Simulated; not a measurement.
# GeHClF (quartet): relaxing a cheap start

Aim: relax a generated start of GeHClF (quartet) and see which bonds hold.

Program: an electronic-structure code, Gaussian basis. Level of theory: UKS PBE0/def2-TZVP. These are calculated values, not measurements.

## Step 1: Where the work starts

4 atoms, charge 0, spin multiplicity 4.

Atoms are counted from 1 here; the program's logs count them from 0.

Bond lengths: Cl1–Ge2 2.392 Å, Ge2–F3 1.996 Å, Ge2–H4 1.848 Å. Angles: Cl1–Ge2–F3 149.3°, Cl1–Ge2–H4 70.4°, F3–Ge2–H4 79.0°.

The start was built by rule and, where that kept it together, relaxed with GFN2-xTB. Sticks and bond lists go by distance. No spin-orbit coupling is included. 

## Step 2: Relaxation

Contents of in.yaml:

```yaml
crystal:
  periodic: [false, false, false]
  atoms:
    - {symbol: Cl, position_ang: [-1.956104, 0.346222, 0.001211]}
    - {symbol: Ge, position_ang: [0.356525, -0.264517, -0.001278]}
    - {symbol: F, position_ang: [2.276490, 0.281627, 0.002184]}
    - {symbol: H, position_ang: [0.200535, 1.576902, 0.008340]}
basis:
  gaussian: {orbitals: def2-TZVP}
magnetization: {spin_polarized: true, initial_magnetization: 3}
hamiltonian: {xc: pbe0}
relax: {f_tol: 0.004, max_steps: 80}
```

Run with:

```
> dft run in.yaml --threads 1 --pin off --events-out ev --progress --plain --max-ram 2176MiB
```

What it wrote:

```text
Functional definition: PBE0
  name "PBE0"
  cite "Adamo & Barone, J. Chem. Phys. 110, 6158 (1999) doi:10.1063/1.478522"
  cite "Perdew, Burke & Ernzerhof, Phys. Rev. Lett. 77, 3865 (1996) doi:10.1103/PhysRevLett.77.3865"
  parent pbe
  parameter a = 0.25
  parameter kappa = 0.804
  parameter beta = 0.06672455060314922
  exchange = (1 - a)*pbe_x(kappa = kappa, mu = beta*pi^2/3) + a*exact_x
  correlation = pbe_c(beta = beta)
869 factors; their error is unknown
mean field evaluation 1: about -71755.0790 eV, gradient 2.7e1 eV
mean field evaluation 2: about -71718.8476 eV, gradient 9.7e1 eV
mean field evaluation 4: about -71757.5405 eV, gradient 5.2e0 eV
mean field evaluation 8: about -71757.6356 eV, gradient 2.0e-1 eV
mean field evaluation 16: about -71757.9600 eV, gradient 1.6e-3 eV
mean field -71757.96004381 eV, -2637.0563923178 hartree, gradient 2.9e-5 eV, S^2 3.764585; 0 other end points of the search recorded, 0 dependent functions left out
the calculation of the forces begins
reference -71757.96006849 eV, -2637.0563932246 hartree; 31, 28 occupied and 91, 94 virtual orbitals, 869 factors
relax step   1: F+E_penalty+E_count = -71757.96004381 eV  Δ(F+E_penalty+E_count) = +0.000e0 eV  max|allowed force component| = 2.320e0 eV/Å  Δτ_max = 0.0000 Å  (40 SCF iters, accepted)
these checks for a lower state are left out or cut short: starts, cluster_reference, orbital_swaps, neighbouring_geometries, increment
869 factors; their error is unknown
mean field evaluation 32: about -71758.3276 eV, gradient 2.3e-5 eV
mean field -71758.32762557 eV, -2637.0699006981 hartree, gradient 2.3e-5 eV, S^2 3.759773; 0 other end points of the search recorded, 0 dependent functions left out
the calculation of the forces begins
reference -71758.32764978 eV, -2637.0699015881 hartree; 31, 28 occupied and 91, 94 virtual orbitals, 869 factors
relax step   2: F+E_penalty+E_count = -71758.32762557 eV  Δ(F+E_penalty+E_count) = -3.676e-1 eV  max|allowed force component| = 1.747e0 eV/Å  Δτ_max = 0.1755 Å  (45 SCF iters, accepted)
these checks for a lower state are left out or cut short: starts, cluster_reference, orbital_swaps, neighbouring_geometries, increment
869 factors; their error is unknown
mean field -71758.38232862 eV, -2637.0719109984 hartree, gradient 2.1e-5 eV, S^2 3.757777; 0 other end points of the search recorded, 0 dependent functions left out
the calculation of the forces begins
reference -71758.38235353 eV, -2637.0719119136 hartree; 31, 28 occupied and 91, 94 virtual orbitals, 869 factors
relax step   3: F+E_penalty+E_count = -71758.38232862 eV  Δ(F+E_penalty+E_count) = -5.470e-2 eV  max|allowed force component| = 2.066e0 eV/Å  Δτ_max = 0.1120 Å  (42 SCF iters, accepted)
these checks for a lower state are left out or cut short: starts, cluster_reference, orbital_swaps, neighbouring_geometries, increment
869 factors; their error is unknown
mean field -71758.46361257 eV, -2637.0748981282 hartree, gradient 2.3e-5 eV, S^2 3.758197; 0 other end points of the search recorded, 0 dependent functions left out
the calculation of the forces begins
reference -71758.46363703 eV, -2637.0748990272 hartree; 31, 28 occupied and 91, 94 virtual orbitals, 869 factors
relax step   4: F+E_penalty+E_count = -71758.46361257 eV  Δ(F+E_penalty+E_count) = -8.128e-2 eV  max|allowed force component| = 2.605e-1 eV/Å  Δτ_max = 0.0647 Å  (38 SCF iters, accepted)
these checks for a lower state are left out or cut short: starts, cluster_reference, orbital_swaps, neighbouring_geometries, increment
869 factors; their error is unknown
mean field -71758.47217752 eV, -2637.0752128844 hartree, gradient 2.6e-5 eV, S^2 3.758050; 0 other end points of the search recorded, 0 dependent functions left out
the calculation of the forces begins
reference -71758.47220191 eV, -2637.0752137807 hartree; 31, 28 occupied and 91, 94 virtual orbitals, 869 factors
relax step   5: F+E_penalty+E_count = -71758.47217752 eV  Δ(F+E_penalty+E_count) = -8.565e-3 eV  max|allowed force component| = 2.199e-1 eV/Å  Δτ_max = 0.0264 Å  (39 SCF iters, accepted)
these checks for a lower state are left out or cut short: starts, cluster_reference, orbital_swaps, neighbouring_geometries, increment
869 factors; their error is unknown
mean field evaluation 64: about -71758.4772 eV, gradient 1.3e-5 eV
mean field -71758.47722772 eV, -2637.0753984758 hartree, gradient 1.2e-5 eV, S^2 3.757877; 0 other end points of the search recorded, 0 dependent functions left out
the calculation of the forces begins
reference -71758.47725204 eV, -2637.0753993698 hartree; 31, 28 occupied and 91, 94 virtual orbitals, 869 factors
relax step   6: F+E_penalty+E_count = -71758.47722772 eV  Δ(F+E_penalty+E_count) = -5.050e-3 eV  max|allowed force component| = 3.361e-2 eV/Å  Δτ_max = 0.0308 Å  (41 SCF iters, accepted)
these checks for a lower state are left out or cut short: starts, cluster_reference, orbital_swaps, neighbouring_geometries, increment
869 factors; their error is unknown
mean field -71758.47726322 eV, -2637.0753997806 hartree, gradient 1.5e-5 eV, S^2 3.757894; 0 other end points of the search recorded, 0 dependent functions left out
the calculation of the forces begins
reference -71758.47728756 eV, -2637.0754006748 hartree; 31, 28 occupied and 91, 94 virtual orbitals, 869 factors
relax step   7: F+E_penalty+E_count = -71758.47726322 eV  Δ(F+E_penalty+E_count) = -3.550e-5 eV  max|allowed force component| = 8.272e-3 eV/Å  Δτ_max = 0.0021 Å  (33 SCF iters, accepted)
these checks for a lower state are left out or cut short: starts, cluster_reference, orbital_swaps, neighbouring_geometries, increment
869 factors; their error is unknown
mean field -71758.47726888 eV, -2637.0753999886 hartree, gradient 2.4e-5 eV, S^2 3.757893; 0 other end points of the search recorded, 0 dependent functions left out
the calculation of the forces begins
reference -71758.47729321 eV, -2637.0754008828 hartree; 31, 28 occupied and 91, 94 virtual orbitals, 869 factors
relax step   8: F+E_penalty+E_count = -71758.47726888 eV  Δ(F+E_penalty+E_count) = -5.659e-6 eV  max|allowed force component| = 4.235e-4 eV/Å  Δτ_max = 0.0010 Å  (29 SCF iters, accepted)
869 factors; their error is unknown
mean field evaluation 96: about -71758.4773 eV, gradient 3.0e-4 eV
mean field -71758.47726888 eV, -2637.0753999886 hartree, gradient 2.4e-5 eV, S^2 3.757893; 1 other end points of the search recorded, 0 dependent functions left out
the calculation of the forces begins
reference -71758.47729321 eV, -2637.0754008828 hartree; 31, 28 occupied and 91, 94 virtual orbitals, 869 factors
Total energy: -71758.47729321 eV, -2637.0754008828 hartree
Atom 0 at    -1.835580     0.439122     0.001736 Å, force     0.000290     0.000046     0.000000 eV/Å
Atom 1 at     0.518810    -0.109749    -0.000415 Å, force     0.000371    -0.000254    -0.000001 eV/Å
Atom 2 at     2.262602     0.149840     0.001488 Å, force    -0.000423    -0.000040    -0.000000 eV/Å
Atom 3 at    -0.068387     1.461022     0.007648 Å, force    -0.000237     0.000248     0.000001 eV/Å
Dipole moment:    -0.279583    -0.020638    -0.000195 e Å
```

It took 44 s on 1 thread of Intel Xeon Platinum 8488C, shared host; peak memory 0.31 GiB.

Relaxation path:

```csv
step,energy from step 1 (eV),largest force component (eV/Å)
1,0.0000,2.3204
2,-0.3676,1.7470
3,-0.4223,2.0663
4,-0.5036,0.2605
5,-0.5121,0.2199
6,-0.5172,0.0336
7,-0.5172,0.0083
8,-0.5172,0.0004
```

Close pairs (by a distance rule), those that changed most:

```csv
bond,before (Å),after (Å),change (Å)
Ge2–F3,1.996,1.763,-0.233
Ge2–H4,1.848,1.677,-0.171
Cl1–Ge2,2.392,2.418,+0.026
```

Mulliken charges at the end point, from the report:

```csv
atom,value (e)
Cl1,-0.12
Ge2,0.31
F3,-0.34
H4,0.15
```

At the end: Bond lengths: Cl1–Ge2 2.418 Å, Ge2–F3 1.763 Å, Ge2–H4 1.677 Å. Angles: Cl1–Ge2–F3 158.4°, Cl1–Ge2–H4 56.4°, F3–Ge2–H4 102.0°.

## Step 3: Results

| quantity | value |
| --- | --- |
| steps | 8 |
| energy gained | 0.517 eV |
| shift from the start (rms) | 0.210 Å |
| total energy | -71758.4773 eV |
| dipole moment | 1.35 D |
| ⟨S²⟩ | 3.758 |

What this shows: The bonds of the start are those of the end. Ge2–F3 went from 1.996 to 1.763 Å. No vibrations were run, so this is a stationary point, not a proven minimum, and this spin need not be the ground state's.
